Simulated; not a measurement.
**TeS2F2: from a guess to a relaxed structure**

The task: take a trial cell of TeS2F2 to zero force and stress.

Program: an electronic-structure code. Level of theory: DFT PBE, scalar-relativistic, plane waves, PAW. These are calculated values, not measurements.

## Step 1: The system as given

Symmetry: I4/mmm, No. 139, tetragonal system. Conventional cell: a = 4.230 Å, b = 4.230 Å, c = 10.140 Å, α = 90.00°, β = 90.00°, γ = 90.00°. Te (site symmetry 4/mmm) has 8 F at 3.20 Å and 8 S at 3.30 Å as nearest neighbours. S (site symmetry -4m2) has 4 F at 2.54 Å as nearest neighbours. Around F (site symmetry 4mm) lie 1 F at 2.26 Å and 4 S at 2.54 Å.

Coordinates:

```
CELL_PARAMETERS angstrom
-2.11484 2.11484 5.06995
2.11484 -2.11484 5.06995
2.11484 2.11484 -5.06995
ATOMIC_POSITIONS crystal
Te 0.00000 0.00000 0.00000
S 0.75000 0.25000 0.50000
S 0.25000 0.75000 0.50000
F 0.38837 0.38837 0.00000
F 0.61163 0.61163 0.00000
```

The cell is invented: species swapped into a database cell of SmP2Pd2 (I4/mmm, No. 139), with Te on the Sm sites, F on the P sites and S on the Pd sites. Its size is a rough estimate.

## Step 2: The guess as it stands, on a coarse mesh

input.yaml

```yaml
crystal:
  lattice:
    - [-2.11483724, 2.11483724, 5.06994659]
    - [2.11483724, -2.11483724, 5.06994659]
    - [2.11483724, 2.11483724, -5.06994659]
  atoms:
    - { symbol: Te, position: [0.0, 0.0, 0.0] }
    - { symbol: S, position: [0.75, 0.25, 0.5] }
    - { symbol: S, position: [0.25, 0.75, 0.5] }
    - { symbol: F, position: [0.38836971, 0.38836971, 0.0] }
    - { symbol: F, position: [0.61163029, 0.61163029, 0.0] }
basis:
  ecutwfc: 420
kpoints:
  mp_grid: { grid: [6, 6, 6] }
hamiltonian:
  xc: pbe
scf:
  occupations: { method: gaussian, width: 0.1 }
  lower_state_search: "off"
output:
  forces: true
  stress: true
  eigenvalues: true
```

Launch:

```sh
$ dft run input.yaml --threads 1 --pin off --max-ram 2560MiB --backend cpu --events-out ev --progress --plain --runs-dir out
```

Log, cut to the lines that bear on the results:

```text
Warning: RAYON_NUM_THREADS=1 ignored (pool sized by the plan → 1); use --threads N
[...]
Pseudopotentials: kind: paw
Pseudopotential: Te, paw, valence charge 16, recommended cutoff 420 eV (normal), Te.paw
Pseudopotential: S, paw, valence charge 6, recommended cutoff 420 eV (normal), S.paw
Pseudopotential: F, paw, valence charge 7, recommended cutoff 420 eV (normal), F.paw
Functional definition: PBE
[...]
Crystal: 5 atoms, lattice volume = 90.702 Å³
Basis set: ecut = 420 eV, 1725 PW (Γ), exchange–correlation on 80×80×80 points (8 copies of the dense FFT grid, shifted against one another)
Bands: 26, of which v1, the nominal top of the filled ones, is band 21 counted from 1 (20 counted from 0)
Symmetry: 16 space group operations
[...]
SCF converged after 7 iterations
Free energy (F): -10393.092290 eV
[...]
E sigma→0 (E₀):  -10393.081071 eV
Entropy (-TS):   -0.022439 eV (-4.488 meV/atom)
Fermi energy:    5.973248 eV
[...]
--- Forces (eV/Å), atoms counted from 1 ---
  atom   1  Te     0.00000000    -0.00000000     0.00000000
  atom   2  S      0.00000000     0.00000000     0.00000000
  atom   3  S      0.00000000     0.00000000     0.00000000
  atom   4  F      0.00000000     0.00000000    -0.42168757
  atom   5  F      0.00000000     0.00000000     0.42168757
[...]
--- Stress (GPa, compression-positive) ---
       -6.971939       0.000000       0.000000
        0.000000      -6.971939      -0.000000
       -0.000000      -0.000000      -9.626865
  P = ⅓ Tr σ = -7.8569 GPa (-78.569 kbar)
--- Band table (eV; the first three rows and the last of 30) ---
[... band rows left out ...]
[...]
```

Wall time 3.7 s (1 thread of Arm Neoverse V2, shared host); peak memory 0.38 GiB.

The probe gives pressure -7.9 GPa, largest force 0.42 eV/Å, gap on this mesh none (metal). A cheap, loose relaxation comes first.

## Step 3: A loose first relaxation

input.yaml: that of step 2 with these lines changed.

```diff
@@ -24 +24,6 @@
   eigenvalues: true
+relax:
+  adjacent_minimum: "off"
+  f_tol: 0.04
+  max_steps: 70
+  cell: { stress_tol: 0.4 }
```

Launch:

```sh
$ dft run input.yaml --threads 1 --pin off --max-ram 2560MiB --backend cpu --events-out ev --progress --plain --runs-dir out
```

Log:

```text
Warning: RAYON_NUM_THREADS=1 ignored (pool sized by the plan → 1); use --threads N
Engine: dft, aarch64-unknown-linux-gnu
[... 5 set-up lines as earlier in the session ...]
  parameter kappa = 0.804
  parameter beta = 0.06672455060314922
  exchange = pbe_x(kappa = kappa, mu = beta*pi^2/3)
  correlation = pbe_c(beta = beta)
Crystal: 5 atoms, lattice volume = 90.702 Å³
Basis set: ecut = 420 eV, 1725 PW (Γ), exchange–correlation on 80×80×80 points (8 copies of the dense FFT grid, shifted against one another)
Bands: 26, of which v1, the nominal top of the filled ones, is band 21 counted from 1 (20 counted from 0)
[... 1 set-up line as earlier in the session ...]
Space group: I4/mmm (ITA 139), of the structure as read, at distance tolerance 4.5e-5 Å
k-points: 30 of 216
Non-local potential: Te, projectors of the file, l = 0: 2, l = 1: 2, l = 2: 2, l = 3: 2
Non-local potential: S, projectors of the file, l = 0: 2, l = 1: 2, l = 2: 2
Non-local potential: F, projectors of the file, l = 0: 2, l = 1: 2, l = 2: 1
PAW form: soft (Blöchl's): semilocal exchange-correlation on the pseudo side does not see the compensation charge
PAW one-centre angular grid: Te, 590 points (default); XC on 64 Gauss nodes
PAW one-centre angular grid: S, 110 points (default); XC on 64 Gauss nodes
PAW one-centre angular grid: F, 110 points (default); XC on 64 Gauss nodes
Initial density: superposition of atomic densities (neutral atoms: chi_scale 0, normalization atom), corrected by the library's trained network
Initial wavefunctions: pseudopotential atomic-orbital guess
Functional: x = pbe(κ = 0.804, μ = 0.2195149727645171), c = pbe(β = 0.06672455060314922)
SCF iter   1: F=—  HF=-10393.113762 eV  |F-HF|=—  |Δ(HF+E_count)|=         —  Δρ=1.12e-2  dr2=1.53e-1  ethr=1.77e-3  ⟨swp⟩=6.4  Hψ=3569  notcnv=0
preconditioner: auto → Kerker (q_TF=auto, 2.400 Å⁻¹)  [metal: Δε(μ)=0.014 eV  Ē_g=8.868 eV  σ=0.100 eV  W_gap=0.08  n_scr=22 (ndim 8)  ℏωp=22.1 eV  f_vac=0.000  D(μ)=3.73/eV (n_scr^D=32)]
SCF iter   2: F=—  HF=-10393.097290 eV  |F-HF|=—  |Δ(HF+E_count)|=   1.65e-2  Δρ=4.78e-3  dr2=3.74e-2  ethr=3.63e-4  ⟨swp⟩=1.0  Hψ=1020  notcnv=0
SCF iter   3: F=—  HF=-10393.092558 eV  |F-HF|=—  |Δ(HF+E_count)|=   4.73e-3  Δρ=7.90e-4  dr2=8.51e-4  ethr=8.90e-5  ⟨swp⟩=1.0  Hψ=775  notcnv=0
SCF iter   4: F=—  HF=-10393.092408 eV  |F-HF|=—  |Δ(HF+E_count)|=   1.50e-4  Δρ=2.31e-4  dr2=8.16e-5  ethr=2.03e-6  ⟨swp⟩=2.9  Hψ=1559  notcnv=0
SCF iter   5: F=—  HF=-10393.092286 eV  |F-HF|=—  |Δ(HF+E_count)|=   1.22e-4  Δρ=9.18e-5  dr2=8.00e-6  ethr=1.94e-7  ⟨swp⟩=2.8  Hψ=1368  notcnv=0
SCF iter   6: F=—  HF=-10393.092290 eV  |F-HF|=—  |Δ(HF+E_count)|=   3.68e-6  Δρ=2.11e-5  dr2=4.53e-7  ethr=1.91e-8  ⟨swp⟩=2.2  Hψ=1065  notcnv=0
SCF iter   7: F=-10393.092290 eV  HF=-10393.092290 eV  |F-HF|=1.14e-8  |Δ(HF+E_count)|=   2.43e-7  Δρ=4.55e-6  dr2=1.92e-8  ethr=2.38e-10  ⟨swp⟩=6.9  Hψ=3660  notcnv=0
SCF 1 converged in 7 iterations: F = -10393.092290 eV  dr2 = 1.92e-8
relax step   1: F+E_penalty+E_count = -10393.09229019 eV  Δ(F+E_penalty+E_count) = +0.000e0 eV  max|allowed force component| = 4.217e-1 eV/Å  Δτ_max = 0.0000 Å  P = -7.857 GPa  Ω = 90.702 Å³  (7 SCF iters, dr2 threshold 1.00e-7 eV, accepted)
Crystal: 5 atoms, lattice volume = 80.904 Å³
Basis set: ecut = 420 eV, 1629 PW (Γ), exchange–correlation on 80×80×80 points (8 copies of the dense FFT grid, shifted against one another)
Initial density: handed on by an earlier stage of this run
Initial wavefunctions: those handed on with the density
iter 1 solved again at ethr=1.31e-3 eV; its pass at ethr=3.10e-3 eV (dr2=5.49e-1 eV) is discarded
SCF iter   1: F=—  HF=-10393.538404 eV  |F-HF|=—  |Δ(HF+E_count)|=         —  Δρ=1.86e-2  dr2=5.49e-1  ethr=1.31e-3  ⟨swp⟩=1.0  Hψ=4201  notcnv=0
preconditioner: auto → Kerker (q_TF=auto, 2.446 Å⁻¹)  [metal: Δε(μ)=0.066 eV  Ē_g=9.267 eV  σ=0.100 eV  W_gap=0.34  n_scr=14 (ndim 8)  ℏωp=23.4 eV  f_vac=0.000  D(μ)=4.38/eV (n_scr^D=36)]
SCF iter   2: F=—  HF=-10393.490597 eV  |F-HF|=—  |Δ(HF+E_count)|=   4.78e-2  Δρ=9.38e-3  dr2=1.73e-1  ethr=1.31e-3  ⟨swp⟩=1.0  Hψ=780  notcnv=0
SCF iter   3: F=—  HF=-10393.464793 eV  |F-HF|=—  |Δ(HF+E_count)|=   2.58e-2  Δρ=2.10e-3  dr2=8.40e-3  ethr=4.11e-4  ⟨swp⟩=1.3  Hψ=788  notcnv=0
SCF iter   4: F=—  HF=-10393.463552 eV  |F-HF|=—  |Δ(HF+E_count)|=   1.24e-3  Δρ=4.14e-4  dr2=2.59e-4  ethr=2.00e-5  ⟨swp⟩=1.3  Hψ=915  notcnv=0
SCF iter   5: F=—  HF=-10393.463468 eV  |F-HF|=—  |Δ(HF+E_count)|=   8.44e-5  Δρ=1.23e-4  dr2=2.10e-5  ethr=6.17e-7  ⟨swp⟩=2.0  Hψ=1142  notcnv=0
SCF iter   6: F=—  HF=-10393.463469 eV  |F-HF|=—  |Δ(HF+E_count)|=   1.76e-6  Δρ=3.99e-5  dr2=1.93e-6  ethr=5.01e-8  ⟨swp⟩=2.7  Hψ=1404  notcnv=0
SCF iter   7: F=-10393.463470 eV  HF=-10393.463470 eV  |F-HF|=8.33e-8  |Δ(HF+E_count)|=   2.99e-7  Δρ=1.39e-5  dr2=2.28e-7  ethr=1.19e-9  ⟨swp⟩=6.5  Hψ=3499  notcnv=0
SCF 2 converged in 7 iterations: F = -10393.463470 eV  dr2 = 2.28e-7
relax step   2: F+E_penalty+E_count = -10393.46346969 eV  Δ(F+E_penalty+E_count) = -3.712e-1 eV  max|allowed force component| = 1.009e-1 eV/Å  Δτ_max = 0.0351 Å  P = -1.655 GPa  Ω = 80.904 Å³  energy of the carried Pulay correction = +1.802e-2 eV  (7 SCF iters, dr2 threshold 5.00e-7 eV, accepted)
Crystal: 5 atoms, lattice volume = 77.907 Å³
Basis set: ecut = 420 eV, 1547 PW (Γ), exchange–correlation on 80×80×80 points (8 copies of the dense FFT grid, shifted against one another)
iter 1 solved again at ethr=3.83e-4 eV; its pass at ethr=3.10e-3 eV (dr2=1.61e-1 eV) is discarded
SCF iter   1: F=—  HF=-10393.601499 eV  |F-HF|=—  |Δ(HF+E_count)|=         —  Δρ=1.05e-2  dr2=1.63e-1  ethr=3.83e-4  ⟨swp⟩=1.0  Hψ=4208  notcnv=0
preconditioner: auto → Kerker (q_TF=auto, 2.461 Å⁻¹)  [metal: Δε(μ)=0.025 eV  Ē_g=9.564 eV  σ=0.100 eV  W_gap=0.14  n_scr=14 (ndim 8)  ℏωp=23.8 eV  f_vac=0.000  D(μ)=3.74/eV (n_scr^D=32)]
SCF iter   2: F=—  HF=-10393.585939 eV  |F-HF|=—  |Δ(HF+E_count)|=   1.56e-2  Δρ=5.48e-3  dr2=5.53e-2  ethr=3.83e-4  ⟨swp⟩=1.0  Hψ=780  notcnv=0
SCF iter   3: F=—  HF=-10393.577039 eV  |F-HF|=—  |Δ(HF+E_count)|=   8.90e-3  Δρ=1.18e-3  dr2=2.22e-3  ethr=1.32e-4  ⟨swp⟩=1.0  Hψ=780  notcnv=0
SCF iter   4: F=—  HF=-10393.576769 eV  |F-HF|=—  |Δ(HF+E_count)|=   2.70e-4  Δρ=2.90e-4  dr2=7.21e-5  ethr=5.29e-6  ⟨swp⟩=1.3  Hψ=844  notcnv=0
SCF iter   5: F=—  HF=-10393.576709 eV  |F-HF|=—  |Δ(HF+E_count)|=   6.02e-5  Δρ=6.10e-5  dr2=5.51e-6  ethr=1.72e-7  ⟨swp⟩=2.1  Hψ=1149  notcnv=0
SCF iter   6: F=-10393.576710 eV  HF=-10393.576710 eV  |F-HF|=3.74e-8  |Δ(HF+E_count)|=   5.96e-7  Δρ=1.82e-5  dr2=3.80e-7  ethr=1.19e-9  ⟨swp⟩=7.1  Hψ=3837  notcnv=0
SCF 3 converged in 6 iterations: F = -10393.576710 eV  dr2 = 3.80e-7
relax step   3: F+E_penalty+E_count = -10393.57670983 eV  Δ(F+E_penalty+E_count) = -1.132e-1 eV  max|allowed force component| = 2.163e-1 eV/Å  Δτ_max = 0.0363 Å  P = +1.500 GPa  Ω = 77.907 Å³  energy of the carried Pulay correction = +2.395e-2 eV  (6 SCF iters, dr2 threshold 5.00e-7 eV, accepted)
[... from here on, the SCF cycles and remarks between the steps are left out ...]
relax step   4: F+E_penalty+E_count = -10393.75105630 eV  Δ(F+E_penalty+E_count) = -1.743e-1 eV  max|allowed force component| = 5.048e-1 eV/Å  Δτ_max = 0.0571 Å  P = +2.197 GPa  Ω = 77.719 Å³  energy of the carried Pulay correction = +2.433e-2 eV  (7 SCF iters, dr2 threshold 5.00e-7 eV, accepted)
relax step   5: F+E_penalty+E_count = -10393.96029651 eV  Δ(F+E_penalty+E_count) = -2.092e-1 eV  max|allowed force component| = 6.664e-1 eV/Å  Δτ_max = 0.0771 Å  P = +2.549 GPa  Ω = 77.653 Å³  energy of the carried Pulay correction = +2.446e-2 eV  (7 SCF iters, dr2 threshold 5.00e-7 eV, accepted)
relax step   6: F+E_penalty+E_count = -10394.30603152 eV  Δ(F+E_penalty+E_count) = -3.457e-1 eV  max|allowed force component| = 7.477e-1 eV/Å  Δτ_max = 0.1675 Å  P = +1.299 GPa  Ω = 79.408 Å³  energy of the carried Pulay correction = +2.095e-2 eV  (7 SCF iters, dr2 threshold 5.00e-7 eV, accepted)
relax step   7: F+E_penalty+E_count = -10394.67328075 eV  Δ(F+E_penalty+E_count) = -3.672e-1 eV  max|allowed force component| = 4.408e-1 eV/Å  Δτ_max = 0.1806 Å  P = +2.142 GPa  Ω = 79.405 Å³  energy of the carried Pulay correction = +2.096e-2 eV  (7 SCF iters, dr2 threshold 5.00e-7 eV, accepted)
relax step   8: F+E_penalty+E_count = -10394.63498848 eV  Δ(F+E_penalty+E_count) = +3.829e-2 eV  max|allowed force component| = 8.405e-1 eV/Å  Δτ_max = 0.1728 Å  P = +2.337 GPa  Ω = 81.427 Å³  energy of the carried Pulay correction = +1.701e-2 eV  (8 SCF iters, dr2 threshold 5.00e-7 eV, rejected (line search))
relax step   9: F+E_penalty+E_count = -10394.74021714 eV  Δ(F+E_penalty+E_count) = -6.694e-2 eV  max|allowed force component| = 3.204e-1 eV/Å  Δτ_max = 0.0685 Å  P = -1.175 GPa  Ω = 82.595 Å³  energy of the carried Pulay correction = +1.476e-2 eV  (9 SCF iters, accepted)
relax step  10: F+E_penalty+E_count = -10394.75888666 eV  Δ(F+E_penalty+E_count) = -1.867e-2 eV  max|allowed force component| = 1.617e-2 eV/Å  Δτ_max = 0.0500 Å  P = -0.100 GPa  Ω = 82.314 Å³  energy of the carried Pulay correction = +1.530e-2 eV  (6 SCF iters, dr2 threshold 5.00e-7 eV, accepted)
relax step  11: F+E_penalty+E_count = -10394.92229669 eV  Δ(F+E_penalty+E_count) = -1.634e-1 eV  max|allowed force component| = 2.322e-2 eV/Å  Δτ_max = 0.0000 Å  P = +2.358 GPa  Ω = 82.314 Å³  stress off target by 3.76e0 GPa  SCF on the basis re-selected at this cell (its energy is not comparable with the rows above)  (7 SCF iters)
relax step  12: F+E_penalty+E_count = -10394.97511230 eV  Δ(F+E_penalty+E_count) = -5.282e-2 eV  max|allowed force component| = 8.262e-2 eV/Å  Δτ_max = 0.0017 Å  P = +0.714 GPa  Ω = 84.371 Å³  energy of the carried Pulay correction = -3.706e-3 eV  (6 SCF iters, dr2 threshold 5.00e-7 eV, accepted)
relax step  13: F+E_penalty+E_count = -10394.98124215 eV  Δ(F+E_penalty+E_count) = -6.130e-3 eV  max|allowed force component| = 2.753e-2 eV/Å  Δτ_max = 0.0145 Å  P = -0.055 GPa  Ω = 85.705 Å³  energy of the carried Pulay correction = -6.098e-3 eV  (6 SCF iters, dr2 threshold 5.00e-7 eV, accepted)
relax step  14: F+E_penalty+E_count = -10394.99312496 eV  Δ(F+E_penalty+E_count) = -1.188e-2 eV  max|allowed force component| = 2.903e-2 eV/Å  Δτ_max = 0.0000 Å  P = +0.194 GPa  Ω = 85.705 Å³  stress off target by 4.78e-1 GPa  SCF on the basis re-selected at this cell (its energy is not comparable with the rows above)  (6 SCF iters)
relax step  15: F+E_penalty+E_count = -10394.99589687 eV  Δ(F+E_penalty+E_count) = -2.772e-3 eV  max|allowed force component| = 6.440e-3 eV/Å  Δτ_max = 0.0017 Å  P = +0.025 GPa  Ω = 86.327 Å³  energy of the carried Pulay correction = -1.244e-3 eV  (6 SCF iters, dr2 threshold 5.00e-7 eV, accepted)
iter 1 solved again at ethr=9.88e-8 eV; its pass at ethr=3.10e-3 eV (dr2=4.15e-5 eV) is discarded
SCF iter   1: F=—  HF=-10394.997350 eV  |F-HF|=—  |Δ(HF+E_count)|=         —  Δρ=1.32e-4  dr2=1.36e-6  ethr=9.88e-8  ⟨swp⟩=3.2  Hψ=5897  notcnv=0
preconditioner: auto → Kerker (q_TF=auto, 2.420 Å⁻¹)  [metal: Δε(μ)=0.011 eV  Ē_g=7.880 eV  σ=0.100 eV  W_gap=0.06  n_scr=14 (ndim 8)  ℏωp=21.1 eV  f_vac=0.003  D(μ)=4.59/eV (n_scr^D=50)]
SCF iter   2: F=—  HF=-10394.997423 eV  |F-HF|=—  |Δ(HF+E_count)|=   7.36e-5  Δρ=6.51e-5  dr2=2.89e-7  ethr=3.24e-9  ⟨swp⟩=2.1  Hψ=1153  notcnv=0
SCF iter   3: F=—  HF=-10394.997448 eV  |F-HF|=—  |Δ(HF+E_count)|=   2.44e-5  Δρ=7.79e-6  dr2=1.54e-8  ethr=6.89e-10  ⟨swp⟩=2.0  Hψ=1178  notcnv=0
SCF iter   4: F=—  HF=-10394.997448 eV  |F-HF|=—  |Δ(HF+E_count)|=   2.62e-7  Δρ=1.49e-6  dr2=3.76e-9  ethr=3.66e-11  ⟨swp⟩=2.2  Hψ=1085  notcnv=0
iter 5 did not close the SCF: its close was put off for the readings that it lacked (scf_convergence_deferred on its scf_iter line)
SCF iter   5: F=-10394.997448 eV  HF=-10394.997448 eV  |F-HF|=3.46e-11  |Δ(HF+E_count)|=   2.98e-9  Δρ=3.60e-7  dr2=2.06e-10  ethr=8.96e-12  ⟨swp⟩=2.1  Hψ=1097  notcnv=0
SCF iter   6: F=-10394.997448 eV  HF=-10394.997448 eV  |F-HF|=5.46e-12  |Δ(HF+E_count)|=  4.91e-11  Δρ=9.86e-8  dr2=1.32e-11  ethr=1.00e-12  ⟨swp⟩=2.3  Hψ=2914  notcnv=0
SCF 16 converged in 6 iterations: F = -10394.997448 eV  dr2 = 1.32e-11
relax step  16: F+E_penalty+E_count = -10394.99744796 eV  Δ(F+E_penalty+E_count) = -1.551e-3 eV  max|allowed force component| = 6.101e-3 eV/Å  Δτ_max = 0.0000 Å  P = +0.037 GPa  Ω = 86.327 Å³  stress off target by 3.71e-1 GPa  SCF on the basis re-selected at this cell (its energy is not comparable with the rows above)  (6 SCF iters)
basis re-selected at this cell: Δ(F+E_penalty+E_count) = -1.551e-3 eV, ΔP = +0.012 GPa vs the last step (what re-selecting the basis moved, of the pressure what is left beyond the Pulay correction that the steps carried, after the strain that the cell walked since its last selection, with what the two solves' SCF thresholds leave and, on support functions, any second-order correction that the steps lacked; it is no measure of the basis error at this ecutwfc). This SCF's stress stands 3.71e-1 GPa from its target on what of the cell is left free (relax.cell.stress_tol is 4.00e-1 GPa) and its largest allowed force component is 6.10e-3 eV/Å (relax.f_tol is 4.00e-2 eV/Å): within both
SCF converged after 6 iterations
Free energy (F): -10394.997448 eV
Harris-Foulkes:  -10394.997448 eV  (|F-HF|=5.46e-12)
Internal energy: -10394.974478 eV  (E = F + TS)
E sigma→0 (E₀):  -10394.985963 eV
Entropy (-TS):   -0.022970 eV (-4.594 meV/atom)
Fermi energy:    6.550850 eV
--- Per-component energies (eV) ---
  E_band       = -328.431724
  E_kinetic    = 795.838589
  E_local      = -2648.050203  (includes V_loc(G=0)·N_el)
  E_nonlocal   = -106.238563
  E_hartree    = 1311.977691
  E_xc         = -472.446205
  E_vxc        = -476.015198  (∫ρ·V_xc dr)
  E_paw        = -6260.848887  (= ΣΔE_a)
  E_vpaw       = -517.925724  (= ΣTr[D̂ρ^β])
  E_aug_tail   = 0.003948  (compensation charges beyond the density's cutoff)
  E_ewald      = -3015.210850
  E_smearing   = -0.022970  (= −TS)
  E_closure    = 0.000000  (closes the sum)
  Σ components = -10394.997448   (vs F -10394.997448, Δ=0.00e0)
--- Forces (eV/Å), atoms counted from 1 ---
  atom   1  Te    -0.00000000     0.00000000     0.00000000
  atom   2  S      0.00000000     0.00000000     0.00000000
  atom   3  S     -0.00000000     0.00000000     0.00000000
  atom   4  F      0.00000000     0.00000000     0.00610115
  atom   5  F      0.00000000     0.00000000    -0.00610115
  max |Σ_I F_I| component: 1.91e-17 eV/Å
--- Stress (GPa, compression-positive) ---
        0.240602      -0.000000      -0.000000
       -0.000000       0.240602      -0.000000
        0.000000      -0.000000      -0.370650
  P = ⅓ Tr σ = 0.0369 GPa (0.369 kbar)
--- Band table (eV; the first three rows and the last of 30) ---
  k-point 0: bands = ["-31.3669", "-31.3309", "-31.3309", "-31.2224", "-31.2098", "-16.1298", "-15.7723", "-6.4675", "-4.4151", "-2.7672", "1.2870", "1.2971", "1.2971", "1.8990", "1.8990", "2.6851", "4.0954", "4.6827", "4.6827", "6.3303", "6.8292", "6.8292", "8.0400", "8.0400", "10.5801", "12.3740"]
  k-point 1: bands = ["-31.3669", "-31.3309", "-31.3308", "-31.2224", "-31.2097", "-16.1085", "-15.7827", "-6.3601", "-4.5865", "-3.1966", "1.0604", "1.7728", "1.8220", "2.0472", "2.0980", "2.7322", "3.1409", "4.9914", "5.7683", "6.2439", "6.4824", "6.7634", "7.4175", "7.9197", "10.7674", "13.1076"]
  k-point 2: bands = ["-31.3669", "-31.3310", "-31.3307", "-31.2224", "-31.2096", "-16.0656", "-15.8035", "-6.0372", "-4.8829", "-4.0882", "1.0725", "2.3314", "2.4377", "2.5087", "2.5481", "2.7975", "2.8612", "5.3746", "5.4240", "6.1606", "6.4976", "6.5387", "6.5612", "8.4192", "10.8578", "14.0715"]
  k-point 29: bands = ["-31.3671", "-31.3306", "-31.3306", "-31.2223", "-31.2099", "-15.9919", "-15.8818", "-4.9965", "-4.9297", "-4.8757", "0.2617", "0.2617", "1.8547", "2.4333", "2.4333", "2.9869", "4.8807", "5.2141", "5.2141", "6.8458", "7.2453", "7.2453", "9.1638", "9.1638", "10.0847", "14.3108"]
--- Relaxed structure (13 steps of the walk, 12 accepted, 3 SCFs on fresh bases) ---
  F+E_penalty+E_count = -10394.99744796 eV   max|allowed force component| = 6.101e-3 eV/Å   (the final SCF, on the basis selected at the relaxed cell)
  cell:  # Å, volume = 86.3269 Å³
    - [-2.5123804205715707, 2.5123804205715707, 3.419127168898859]
    - [2.5123804205715707, -2.5123804205715707, 3.419127168898859]
    - [2.5123804205715707, 2.5123804205715707, -3.419127168898859]
  atoms:
    - { symbol: Te, position: [-1.368632544885887e-19, -1.3686325448858827e-19, 4.763258466550682e-34] }
    - { symbol: S, position: [0.75, 0.25, 0.5] }
    - { symbol: S, position: [0.25, 0.75, 0.5] }
    - { symbol: F, position: [0.3206317163071617, 0.3206317163071617, -2.5242489429282516e-34] }
    - { symbol: F, position: [0.6793682836928382, 0.6793682836928382, -2.5928948391185396e-34] }
```

Run time: 67 s. Hardware: 1 thread of Arm Neoverse V2, shared host; peak memory 0.4 GiB.

The steps of the relaxation:

| step | energy from step 1 (eV/cell) | largest force component (eV/Å) | pressure (GPa) | volume (Å³) |
| --- | --- | --- | --- | --- |
| 1 | 0.0000 | 0.4217 | -7.86 | 90.70 |
| 2 | -0.3712 | 0.1009 | -1.66 | 80.90 |
| 3 | -0.4844 | 0.2163 | 1.50 | 77.91 |
| 4 | -0.6588 | 0.5048 | 2.20 | 77.72 |
| 5 | -0.8680 | 0.6664 | 2.55 | 77.65 |
| 6 | -1.2137 | 0.7477 | 1.30 | 79.41 |
| 7 | -1.5810 | 0.4408 | 2.14 | 79.40 |
| 8 | -1.5427 | 0.8405 | 2.34 | 81.43 |
| 9 | -1.6479 | 0.3204 | -1.18 | 82.59 |
| 10 | -1.6666 | 0.0162 | -0.10 | 82.31 |
| 11 | -1.8300 | 0.0232 | 2.36 | 82.31 |
| 12 | -1.8828 | 0.0826 | 0.71 | 84.37 |
| 13 | -1.8890 | 0.0275 | -0.05 | 85.70 |
| 14 | -1.9008 | 0.0290 | 0.19 | 85.70 |
| 15 | -1.9036 | 0.0064 | 0.03 | 86.33 |
| 16 | -1.9052 | 0.0061 | 0.04 | 86.33 |

Step 1 is the start. Steps 11, 14, 16 each repeat the geometry before them on a plane-wave basis chosen anew, so the energy can jump there without any move. Step 8 was tried and not accepted.

Lengths and angles in the start's conventional setting:

|  | before | after | change |
| --- | --- | --- | --- |
| a (Å) | 4.230 | 5.025 | +18.8 % |
| b (Å) | 4.230 | 5.025 | +18.8 % |
| c (Å) | 10.140 | 6.838 | -32.6 % |
| volume (Å³/atom) | 18.14 | 17.27 | -4.8 % |
| shortest distance (Å) | 2.264 | 2.193 | -3.1 % |
| space group (0.01 Å) | I4/mmm | I4/mmm | same |

The run keeps the 16 symmetry operations of the start, so it could not have lowered the symmetry.

(Part 1 of 3 ends here.)
